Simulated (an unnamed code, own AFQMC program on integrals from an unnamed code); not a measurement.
# WC₂H₆SO (singlet): quantum Monte Carlo beside coupled cluster as a fragment species, def2-SVP

Aim: compute WC₂H₆SO (singlet) with auxiliary-field quantum Monte Carlo on the same integrals as coupled cluster, and set the energies side by side.

Computed with the unnamed code, Gaussian basis, and an in-house AFQMC program on its integrals; all values are calculated. Level: def2-SVP, frozen cores.

Plan: CCSD(T) on RHF; PBE (unrestricted); CCSD(T) on RHF; r2SCAN (unrestricted); PBE0 (unrestricted); B3LYP (unrestricted); CCSD(T) on RHF; PBE (unrestricted); r2SCAN (unrestricted); PBE0 (unrestricted); B3LYP (unrestricted); wB97M-V (unrestricted); wB97M-V (unrestricted); B2PLYP (unrestricted); B2PLYP (unrestricted); Phaseless AFQMC, CISD trial on RHF; UHF; CCSD(T) on UHF; Phaseless AFQMC, CISD trial on UHF.

19 further runs of the same task are left out: 3 that didn't finish, 16 set aside as unsound or not needed.

**1. What is computed**

The geometry is a PBE0/def2-SVP stationary point (not a proven minimum). No spin-orbit coupling is included. Elements past krypton take def2 core potentials.

11 atoms, charge 0, spin multiplicity 1.

Atoms are counted from 1 here; the program's logs count them from 0.

Bond lengths: C1–O2 1.400 Å, C1–H6 1.101 Å, C1–H7 1.101 Å, C1–H8 1.101 Å, O2–W3 1.835 Å, W3–C4 2.042 Å, W3–S5 2.112 Å, W3–H9 2.284 Å, C4–H9 1.138 Å, C4–H10 1.098 Å, C4–H11 1.101 Å. Angles: O2–C1–H6 111.0°, O2–C1–H7 109.5°, O2–C1–H8 108.9°, H6–C1–H7 109.3°, H6–C1–H8 109.2°, H7–C1–H8 108.9°, C1–O2–W3 152.0°, O2–W3–C4 122.1°, O2–W3–S5 121.4°, O2–W3–H9 124.5°, C4–W3–S5 113.9°, C4–W3–H9 29.8°, S5–W3–H9 112.3°, W3–C4–H9 86.9°, W3–C4–H10 121.3°, W3–C4–H11 116.4°, H9–C4–H10 107.8°, H9–C4–H11 108.1° and more.

Coordinates:

```mol
C2H6OSW
  3D, bonds by distance, orders not assigned

 11 11  0  0  0  0  0  0  0  0999 V2000
   -0.5983   -0.8717    2.2685 C   0  0
   -0.1417   -0.4440    1.0164 O   0  0
   -0.2971    0.5677   -0.5069 W   0  0
    0.5500    0.0012   -2.2765 C   0  0
   -1.8114    2.0251   -0.7106 S   0  0
   -1.2243   -0.1015    2.7447 H   0  0
   -1.1862   -1.7951    2.1490 H   0  0
    0.2696   -1.0815    2.9123 H   0  0
    1.3415    0.7951   -2.0817 H   0  0
    0.0716    0.2320   -3.2370 H   0  0
    1.0472   -0.9805   -2.2899 H   0  0
  1  2  8  0
  1  6  8  0
  1  7  8  0
  1  8  8  0
  2  3  8  0
  3  4  8  0
  3  5  8  0
  3  9  8  0
  4  9  8  0
  4 10  8  0
  4 11  8  0
M  END
```

**2. CCSD(T) on RHF**

in.yaml

```yaml
crystal:
  periodic: [false, false, false]
  atoms:
    - {symbol: C, position_ang: [-0.598285, -0.871692, 2.268451]}
    - {symbol: O, position_ang: [-0.141705, -0.444030, 1.016402]}
    - {symbol: W, position_ang: [-0.297054, 0.567679, -0.506858]}
    - {symbol: C, position_ang: [0.550010, 0.001217, -2.276473]}
    - {symbol: S, position_ang: [-1.811433, 2.025072, -0.710635]}
    - {symbol: H, position_ang: [-1.224271, -0.101539, 2.744731]}
    - {symbol: H, position_ang: [-1.186158, -1.795114, 2.148955]}
    - {symbol: H, position_ang: [0.269606, -1.081538, 2.912308]}
    - {symbol: H, position_ang: [1.341514, 0.795107, -2.081745]}
    - {symbol: H, position_ang: [0.071635, 0.231992, -3.237043]}
    - {symbol: H, position_ang: [1.047150, -0.980526, -2.289882]}
basis:
  gaussian: {orbitals: def2-SVP}
magnetization: {spin_polarized: false}
correlation: {method: ccsd_t, electrons: outside_noble_gas, hamiltonian_folder: ham}
```

On the command line:

```sh
$ dft run in.yaml --threads 1 --pin off --events-out ev --progress --plain --max-ram 24576MiB --backend cuda --devices 0, --max-vram 18GiB
```

What it wrote, cut to the lines that bear on the results:

```text
Functional definition: HF
  name "HF"
  cite "Fock, Z. Phys. 61, 126 (1930) doi:10.1007/BF01340294"
  parent pbe
[...]
1207 factors; integrals over basis functions are off by at most 1.2e-3 eV
[...]
mean field -16810.40172644 eV, -617.7708689473 hartree, gradient 3.0e-6 eV, S^2 0.000000; 1 other end points of the search recorded, 0 dependent functions left out; unrestricted orbitals would lower it
determinant -16810.40172644 eV, -617.7708689473 hartree, with singles and doubles -16832.83472332 eV, -618.5952663769 hartree
determinant -16807.57219101 eV, -617.6668854381 hartree, with singles and doubles -16829.62301405 eV, -618.4772382382 hartree
12 core orbitals not correlated: weight in the atoms' cores, before any rotation towards them, 0.989 or more for the frozen orbitals, at most 0.007 for the correlated occupied ones
reference -16810.40172644 eV, -617.7708689473 hartree; 16, 16 occupied and 94, 94 virtual orbitals, 1207 factors
second order -21.56797992 eV of doubles, -0.00000000 eV of singles
cycle   1  -22.43455365 eV  change   -1.6e-3 eV  update   2.9e-3
[...]
cycle  12  -22.43446913 eV  change    1.9e-5 eV  update   7.3e-6
perturbative correction -1.00354899 eV, -0.0368797450 hartree
Total energy: -16833.83974456 eV, -618.6322002262 hartree
```

Wall time 10 s (1 × NVIDIA H100 80GB HBM3 with 1 thread of AMD EPYC 7R13 (Zen 3), shared host); peak host memory 4.3 GiB.

From the report: correlation -23.4380 eV; T1 0.030; largest double amplitude 0.05.

This run also writes the integrals to the folder ham.

**3. PBE (unrestricted)**

in.yaml: that of step 2 with these lines changed.

```diff
@@ -16,3 +16,4 @@
   gaussian: {orbitals: def2-SVP}
-magnetization: {spin_polarized: false}
-correlation: {method: ccsd_t, electrons: outside_noble_gas, hamiltonian_folder: ham}
+magnetization: {spin_polarized: true, initial_magnetization: 0}
+hamiltonian: {xc: {name: PBE}}
+output: {orbitals: {seedname: orbitals}}
```

On the command line:

```sh
$ dft run in.yaml --threads 1 --pin off --events-out ev --progress --plain --max-ram 8192MiB --backend cpu
```

What it wrote:

```text
Functional definition: PBE
  name "PBE"
  cite "Perdew, Burke & Ernzerhof, Phys. Rev. Lett. 77, 3865 (1996) doi:10.1103/PhysRevLett.77.3865"
  parent pbe
  parameter kappa = 0.804
  parameter beta = 0.06672455060314922
  exchange = pbe_x(kappa = kappa, mu = beta*pi^2/3)
  correlation = pbe_c(beta = beta)
1319 factors; their error is unknown
mean field evaluation 1: about -16853.2814 eV, gradient 5.1e1 eV
mean field evaluation 2: about -16776.5940 eV, gradient 1.3e2 eV
mean field evaluation 4: about -16861.9766 eV, gradient 2.7e1 eV
mean field evaluation 8: about -16865.6962 eV, gradient 6.9e-1 eV
mean field evaluation 16: about -16865.6212 eV, gradient 2.4e-3 eV
mean field evaluation 32: about -16861.8868 eV, gradient 7.5e0 eV
mean field -16865.62122152 eV, -619.8001479623 hartree, gradient 6.4e-6 eV, S^2 0.000000; 4 other end points of the search recorded, 0 dependent functions left out
reference -16865.62127941 eV, -619.8001500897 hartree; 28, 28 occupied and 94, 94 virtual orbitals, 1319 factors
Total energy: -16865.62127941 eV, -619.8001500897 hartree
```

It took 18 s on 1 thread of AMD EPYC 7R13 (Zen 3), shared host; peak memory 4.3 GiB.

From the report: ⟨S²⟩ of the determinant 0.000 (pure singlet: 0.00).

**4. CCSD(T) on RHF**

in.yaml: that of step 3 with these lines changed.

```diff
@@ -15,5 +15,4 @@
 basis:
-  gaussian: {orbitals: def2-SVP}
-magnetization: {spin_polarized: true, initial_magnetization: 0}
-hamiltonian: {xc: {name: PBE}}
-output: {orbitals: {seedname: orbitals}}
+  gaussian: {orbitals: def2-TZVPP}
+magnetization: {spin_polarized: false}
+correlation: {method: ccsd_t, electrons: outside_noble_gas}
```

On the command line:

```sh
$ dft run in.yaml --threads 1 --pin off --events-out ev --progress --plain --max-ram 24576MiB --backend cuda --devices 0, --max-vram 18GiB
```

What it wrote, cut to the lines that bear on the results:

```text
Functional definition: HF
  name "HF"
  cite "Fock, Z. Phys. 61, 126 (1930) doi:10.1007/BF01340294"
  parent pbe
[...]
1661 factors; integrals over basis functions are off by at most 1.2e-3 eV
[...]
mean field -16819.75761364 eV, -618.1146914600 hartree, gradient 2.9e-6 eV, S^2 0.000000; 2 other end points of the search recorded, 0 dependent functions left out; unrestricted orbitals would lower it
determinant -16819.75761364 eV, -618.1146914600 hartree, with singles and doubles -16847.43808962 eV, -619.1319301899 hartree
determinant -16816.91687928 eV, -618.0102963979 hartree, with singles and doubles -16844.35579646 eV, -619.0186580056 hartree
12 core orbitals not correlated: weight in the atoms' cores, before any rotation towards them, 0.988 or more for the frozen orbitals, at most 0.008 for the correlated occupied ones
reference -16819.75761364 eV, -618.1146914600 hartree; 16, 16 occupied and 247, 247 virtual orbitals, 1661 factors
second order -26.85806004 eV of doubles, -0.00000000 eV of singles
cycle   1  -27.33362549 eV  change    -1.8e0 eV  update   3.4e-2
[...]
cycle  12  -27.40870534 eV  change   -8.0e-6 eV  update   3.9e-5
perturbative correction -1.54264926 eV, -0.0566913146 hartree
Total energy: -16848.70896823 eV, -619.1786341175 hartree
```

It took 13 s on 1 × NVIDIA H100 80GB HBM3 with 1 thread of AMD EPYC 7R13 (Zen 3), shared host; peak host memory 4.3 GiB.

From the report: correlation -28.9514 eV; T1 0.028; largest double amplitude 0.04.

**5. r2SCAN (unrestricted)**

in.yaml: that of step 4 with these lines changed.

```diff
@@ -15,4 +15,4 @@
 basis:
-  gaussian: {orbitals: def2-TZVPP}
-magnetization: {spin_polarized: false}
-correlation: {method: ccsd_t, electrons: outside_noble_gas}
+  gaussian: {orbitals: def2-SVP}
+magnetization: {spin_polarized: true, initial_magnetization: 0}
+hamiltonian: {xc: {name: r2SCAN}}
```

On the command line:

```sh
$ dft run in.yaml --threads 1 --pin off --events-out ev --progress --plain --max-ram 8192MiB --backend cpu
```

What it wrote, cut to the lines that bear on the results:

```text
Functional definition: r2SCAN
  name "r2SCAN"
  cite "Furness, Kaplan, Ning, Perdew & Sun, J. Phys. Chem. Lett. 11, 8208 (2020) doi:10.1021/acs.jpclett.0c02405"
  cite "Furness, Kaplan, Ning, Perdew & Sun, J. Phys. Chem. Lett. 11, 9248 (2020) doi:10.1021/acs.jpclett.0c03077"
  parent r2scan
[...]
1319 factors; their error is unknown
[...]
mean field -16872.12593533 eV, -620.0391917855 hartree, gradient 2.3e-5 eV, S^2 0.298849; 7 other end points of the search recorded, 0 dependent functions left out
reference -16872.12596008 eV, -620.0391926952 hartree; 28, 28 occupied and 94, 94 virtual orbitals, 1319 factors
Total energy: -16872.12596008 eV, -620.0391926952 hartree
```

Wall time 37 s (1 thread of AMD EPYC 7R13 (Zen 3), shared host); peak memory 4.3 GiB.

From the report: ⟨S²⟩ of the determinant 0.299 (pure singlet: 0.00).

**6. PBE0 (unrestricted)**

in.yaml: that of step 5 with these lines changed.

```diff
@@ -17,2 +17,3 @@
 magnetization: {spin_polarized: true, initial_magnetization: 0}
-hamiltonian: {xc: {name: r2SCAN}}
+hamiltonian: {xc: {name: PBE0}}
+output: {orbitals: {seedname: orbitals}}
```

The command is unchanged.

What it wrote, cut to the lines that bear on the results:

```text
Functional definition: PBE0
  name "PBE0"
  cite "Adamo & Barone, J. Chem. Phys. 110, 6158 (1999) doi:10.1063/1.478522"
  cite "Perdew, Burke & Ernzerhof, Phys. Rev. Lett. 77, 3865 (1996) doi:10.1103/PhysRevLett.77.3865"
  parent pbe
[...]
1207 factors; integrals over basis functions are off by at most 1.2e-3 eV
[...]
mean field -16865.13455651 eV, -619.7822633531 hartree, gradient 1.1e-5 eV, S^2 0.163182; 5 other end points of the search recorded, 0 dependent functions left out
reference -16865.13460041 eV, -619.7822649664 hartree; 28, 28 occupied and 94, 94 virtual orbitals, 1207 factors
Total energy: -16865.13460041 eV, -619.7822649664 hartree
```

It took 28 s on 1 thread of AMD EPYC 7R13 (Zen 3), shared host; peak memory 4.3 GiB.

From the report: ⟨S²⟩ of the determinant 0.163 (pure singlet: 0.00).

**7. B3LYP (unrestricted)**

in.yaml: that of step 6 with these lines changed.

```diff
@@ -17,3 +17,2 @@
 magnetization: {spin_polarized: true, initial_magnetization: 0}
-hamiltonian: {xc: {name: PBE0}}
-output: {orbitals: {seedname: orbitals}}
+hamiltonian: {xc: {name: B3LYP}}
```

Launched as before.

What it wrote, cut to the lines that bear on the results:

```text
Functional definition: B3LYP
  name "B3LYP"
  cite "Stephens, Devlin, Chabalowski & Frisch, J. Phys. Chem. 98, 11623 (1994) doi:10.1021/j100096a001"
  cite "Becke, Phys. Rev. A 38, 3098 (1988) doi:10.1103/PhysRevA.38.3098"
  cite "Lee, Yang & Parr, Phys. Rev. B 37, 785 (1988) doi:10.1103/PhysRevB.37.785"
  cite "Vosko, Wilk & Nusair, Can. J. Phys. 58, 1200 (1980) doi:10.1139/p80-159"
[...]
1207 factors; integrals over basis functions are off by at most 1.2e-3 eV
[...]
mean field -16875.40454963 eV, -620.1596786389 hartree, gradient 6.0e-6 eV, S^2 0.000000; 2 other end points of the search recorded, 0 dependent functions left out
reference -16875.40485862 eV, -620.1596899942 hartree; 28, 28 occupied and 94, 94 virtual orbitals, 1207 factors
Total energy: -16875.40485862 eV, -620.1596899942 hartree
```

Wall time 19 s (1 thread of AMD EPYC 7R13 (Zen 3), shared host); peak memory 4.3 GiB.

From the report: ⟨S²⟩ of the determinant 0.000 (pure singlet: 0.00).

**8. CCSD(T) on RHF**

in.yaml: that of step 7 with these lines changed.

```diff
@@ -15,4 +15,4 @@
 basis:
-  gaussian: {orbitals: def2-SVP}
-magnetization: {spin_polarized: true, initial_magnetization: 0}
-hamiltonian: {xc: {name: B3LYP}}
+  gaussian: {orbitals: "def2-QZVPP.json"}
+magnetization: {spin_polarized: false}
+correlation: {method: ccsd_t, electrons: outside_noble_gas}
```

On the command line:

```sh
$ dft run in.yaml --threads 1 --pin off --events-out ev --progress --plain --max-ram 24576MiB --backend cuda --devices 0, --max-vram 18GiB
```

What it wrote, cut to the lines that bear on the results:

```text
Functional definition: HF
  name "HF"
  cite "Fock, Z. Phys. 61, 126 (1930) doi:10.1007/BF01340294"
  parent pbe
[...]
3011 factors; integrals over basis functions are off by at most 1.0e-3 eV
[...]
mean field -16820.30051251 eV, -618.1346426257 hartree, gradient 2.6e-6 eV, S^2 0.000000; 6 other end points of the search recorded, 0 dependent functions left out; unrestricted orbitals would lower it
determinant -16820.30051251 eV, -618.1346426257 hartree, with singles and doubles -16849.79561773 eV, -619.2185677497 hartree
determinant -16817.46503914 eV, -618.0304409011 hartree, with singles and doubles -16846.73716498 eV, -619.1061716846 hartree
12 core orbitals not correlated: weight in the atoms' cores, before any rotation towards them, 0.988 or more for the frozen orbitals, at most 0.008 for the correlated occupied ones
reference -16820.30051251 eV, -618.1346426257 hartree; 16, 16 occupied and 474, 474 virtual orbitals, 3011 factors
second order -28.66868455 eV of doubles, -0.00000000 eV of singles
cycle   1  -28.80829036 eV  change    -2.6e0 eV  update   3.7e-2
[...]
cycle  13  -28.91381360 eV  change   -1.3e-6 eV  update   2.6e-5
perturbative correction -1.69189633 eV, -0.0621760432 hartree
Total energy: -16850.90622244 eV, -619.2593817201 hartree
```

Run time: 99 s. Hardware: 1 × NVIDIA H100 80GB HBM3 with 1 thread of AMD EPYC 7R13 (Zen 3), shared host; peak host memory 4.3 GiB.

From the report: correlation -30.6057 eV; T1 0.027; largest double amplitude 0.03.

**9. PBE (unrestricted)**

in.yaml: that of step 8 with these lines changed.

```diff
@@ -15,4 +15,5 @@
 basis:
-  gaussian: {orbitals: "def2-QZVPP.json"}
-magnetization: {spin_polarized: false}
-correlation: {method: ccsd_t, electrons: outside_noble_gas}
+  gaussian: {orbitals: def2-TZVP}
+magnetization: {spin_polarized: true, initial_magnetization: 0}
+hamiltonian: {xc: {name: PBE}}
+output: {orbitals: {seedname: orbitals}}
```

Same command.

What it wrote:

```text
Functional definition: PBE
  name "PBE"
  cite "Perdew, Burke & Ernzerhof, Phys. Rev. Lett. 77, 3865 (1996) doi:10.1103/PhysRevLett.77.3865"
  parent pbe
  parameter kappa = 0.804
  parameter beta = 0.06672455060314922
  exchange = pbe_x(kappa = kappa, mu = beta*pi^2/3)
  correlation = pbe_c(beta = beta)
1360 factors; their error is unknown
mean field evaluation 1: about -16858.4038 eV, gradient 6.1e1 eV
mean field evaluation 2: about -16756.3673 eV, gradient 1.5e2 eV
mean field evaluation 4: about -16869.3276 eV, gradient 3.3e1 eV
mean field evaluation 8: about -16874.5862 eV, gradient 1.2e0 eV
mean field evaluation 16: about -16874.5616 eV, gradient 7.2e-4 eV
mean field evaluation 32: about -16870.8903 eV, gradient 8.2e0 eV
mean field -16874.56160597 eV, -620.1287010306 hartree, gradient 3.5e-6 eV, S^2 0.000000; 4 other end points of the search recorded, 0 dependent functions left out
reference -16874.56165744 eV, -620.1287029221 hartree; 28, 28 occupied and 178, 178 virtual orbitals, 1360 factors
Total energy: -16874.56165744 eV, -620.1287029221 hartree
```

Wall time 6.5 s (1 × NVIDIA H100 80GB HBM3 with 1 thread of AMD EPYC 7R13 (Zen 3), shared host); peak host memory 4.3 GiB.

From the report: ⟨S²⟩ of the determinant 0.000 (pure singlet: 0.00).

**10. r2SCAN (unrestricted)**

in.yaml: that of step 9 with these lines changed.

```diff
@@ -17,3 +17,2 @@
 magnetization: {spin_polarized: true, initial_magnetization: 0}
-hamiltonian: {xc: {name: PBE}}
-output: {orbitals: {seedname: orbitals}}
+hamiltonian: {xc: {name: r2SCAN}}
```

Launched as before.

What it wrote, cut to the lines that bear on the results:

```text
Functional definition: r2SCAN
  name "r2SCAN"
  cite "Furness, Kaplan, Ning, Perdew & Sun, J. Phys. Chem. Lett. 11, 8208 (2020) doi:10.1021/acs.jpclett.0c02405"
  cite "Furness, Kaplan, Ning, Perdew & Sun, J. Phys. Chem. Lett. 11, 9248 (2020) doi:10.1021/acs.jpclett.0c03077"
  parent r2scan
[...]
1360 factors; their error is unknown
[...]
mean field -16881.11350558 eV, -620.3694789003 hartree, gradient 1.7e-5 eV, S^2 0.324814; 7 other end points of the search recorded, 0 dependent functions left out
reference -16881.11352464 eV, -620.3694796007 hartree; 28, 28 occupied and 178, 178 virtual orbitals, 1360 factors
Total energy: -16881.11352464 eV, -620.3694796007 hartree
```

Wall time 12 s (1 × NVIDIA H100 80GB HBM3 with 1 thread of AMD EPYC 7R13 (Zen 3), shared host); peak host memory 4.3 GiB.

From the report: ⟨S²⟩ of the determinant 0.325 (pure singlet: 0.00).

**11. PBE0 (unrestricted)**

in.yaml: that of step 10 with these lines changed.

```diff
@@ -17,2 +17,3 @@
 magnetization: {spin_polarized: true, initial_magnetization: 0}
-hamiltonian: {xc: {name: r2SCAN}}
+hamiltonian: {xc: {name: PBE0}}
+output: {orbitals: {seedname: orbitals}}
```

Launched as before.

What it wrote:

```text
Functional definition: PBE0
  name "PBE0"
  cite "Adamo & Barone, J. Chem. Phys. 110, 6158 (1999) doi:10.1063/1.478522"
  cite "Perdew, Burke & Ernzerhof, Phys. Rev. Lett. 77, 3865 (1996) doi:10.1103/PhysRevLett.77.3865"
  parent pbe
  parameter a = 0.25
  parameter kappa = 0.804
  parameter beta = 0.06672455060314922
  exchange = (1 - a)*pbe_x(kappa = kappa, mu = beta*pi^2/3) + a*exact_x
  correlation = pbe_c(beta = beta)
1446 factors; their error is unknown
mean field evaluation 1: about -16864.3437 eV, gradient 4.9e1 eV
mean field evaluation 2: about -16840.2169 eV, gradient 9.2e1 eV
mean field evaluation 4: about -16873.4114 eV, gradient 1.1e1 eV
mean field evaluation 8: about -16874.0139 eV, gradient 9.2e-2 eV
mean field evaluation 16: about -16874.0380 eV, gradient 6.0e-4 eV
mean field evaluation 32: about -16874.0465 eV, gradient 2.3e-5 eV
mean field -16874.04653746 eV, -620.1097726120 hartree, gradient 5.3e-6 eV, S^2 0.193185; 7 other end points of the search recorded, 0 dependent functions left out
reference -16874.04657467 eV, -620.1097739795 hartree; 28, 28 occupied and 178, 178 virtual orbitals, 1446 factors
Total energy: -16874.04657467 eV, -620.1097739795 hartree
```

It took 9.5 s on 1 × NVIDIA H100 80GB HBM3 with 1 thread of AMD EPYC 7R13 (Zen 3), shared host; peak host memory 4.3 GiB.

From the report: ⟨S²⟩ of the determinant 0.193 (pure singlet: 0.00).

**12. B3LYP (unrestricted)**

in.yaml: that of step 11 with these lines changed.

```diff
@@ -17,3 +17,2 @@
 magnetization: {spin_polarized: true, initial_magnetization: 0}
-hamiltonian: {xc: {name: PBE0}}
-output: {orbitals: {seedname: orbitals}}
+hamiltonian: {xc: {name: B3LYP}}
```

The command is unchanged.

What it wrote, cut to the lines that bear on the results:

```text
Functional definition: B3LYP
  name "B3LYP"
  cite "Stephens, Devlin, Chabalowski & Frisch, J. Phys. Chem. 98, 11623 (1994) doi:10.1021/j100096a001"
  cite "Becke, Phys. Rev. A 38, 3098 (1988) doi:10.1103/PhysRevA.38.3098"
  cite "Lee, Yang & Parr, Phys. Rev. B 37, 785 (1988) doi:10.1103/PhysRevB.37.785"
  cite "Vosko, Wilk & Nusair, Can. J. Phys. 58, 1200 (1980) doi:10.1139/p80-159"
[...]
1439 factors; their error is unknown
[...]
mean field -16884.45232826 eV, -620.4921783706 hartree, gradient 6.4e-6 eV, S^2 0.000000; 2 other end points of the search recorded, 0 dependent functions left out
reference -16884.45262999 eV, -620.4921894593 hartree; 28, 28 occupied and 178, 178 virtual orbitals, 1439 factors
Total energy: -16884.45262999 eV, -620.4921894593 hartree
```

Wall time 6.5 s (1 × NVIDIA H100 80GB HBM3 with 1 thread of AMD EPYC 7R13 (Zen 3), shared host); peak host memory 4.3 GiB.

From the report: ⟨S²⟩ of the determinant 0.000 (pure singlet: 0.00).

**13. wB97M-V (unrestricted)**

in.yaml: that of step 12 with these lines changed.

```diff
@@ -15,4 +15,5 @@
 basis:
-  gaussian: {orbitals: def2-TZVP}
+  gaussian: {orbitals: def2-SVP}
 magnetization: {spin_polarized: true, initial_magnetization: 0}
-hamiltonian: {xc: {name: B3LYP}}
+hamiltonian: {xc: {name: wB97M-V}}
+output: {orbitals: {seedname: orbitals}}
```

On the command line:

```sh
$ dft run in.yaml --threads 1 --pin off --events-out ev --progress --plain --max-ram 8192MiB --backend cpu
```

What it wrote, cut to the lines that bear on the results:

```text
Functional definition: wB97M-V
  name "wB97M-V"
  cite "Mardirossian & Head-Gordon, J. Chem. Phys. 144, 214110 (2016) doi:10.1063/1.4952647"
  cite "Becke, J. Chem. Phys. 107, 8554 (1997) doi:10.1063/1.475007"
  cite "Vydrov & Van Voorhis, J. Chem. Phys. 133, 244103 (2010) doi:10.1063/1.3521275"
  # Of w^i u^j: cxij and so on, Table III.
[...]
  gx(w, u) = 1 - cx + cx01*u + cx10*w
  gss(w, u) = css00 + css04*u^4 + css10*w + css20*w^2 + css43*w^4*u^3
  gos(w, u) = cos00 + cos10*w + (cos20 + cos21*u)*w^2 + (cos60 + cos61*u)*w^6
[...]
      + integral(e_c_pw_mod_opposite_spin*gos(b97_w_opposite, b97_u_opposite)) + vv10(b, c)
1207 factors; integrals over basis functions are off by at most 1.2e-3 eV
326 factors; integrals over basis functions are off by at most 8.3e-5 eV
[...]
mean field -16868.78502986 eV, -619.9164157741 hartree, gradient 4.7e-6 eV, S^2 0.000000; 4 other end points of the search recorded, 0 dependent functions left out
reference -16868.78509793 eV, -619.9164182755 hartree; 28, 28 occupied and 94, 94 virtual orbitals, 1207 factors
Total energy: -16868.78509793 eV, -619.9164182755 hartree
```

Wall time 67 s (1 thread of AMD EPYC 7R13 (Zen 3), shared host); peak memory 4.3 GiB.

From the report: ⟨S²⟩ of the determinant 0.000 (pure singlet: 0.00).

(Continued in part 2 of 2.)
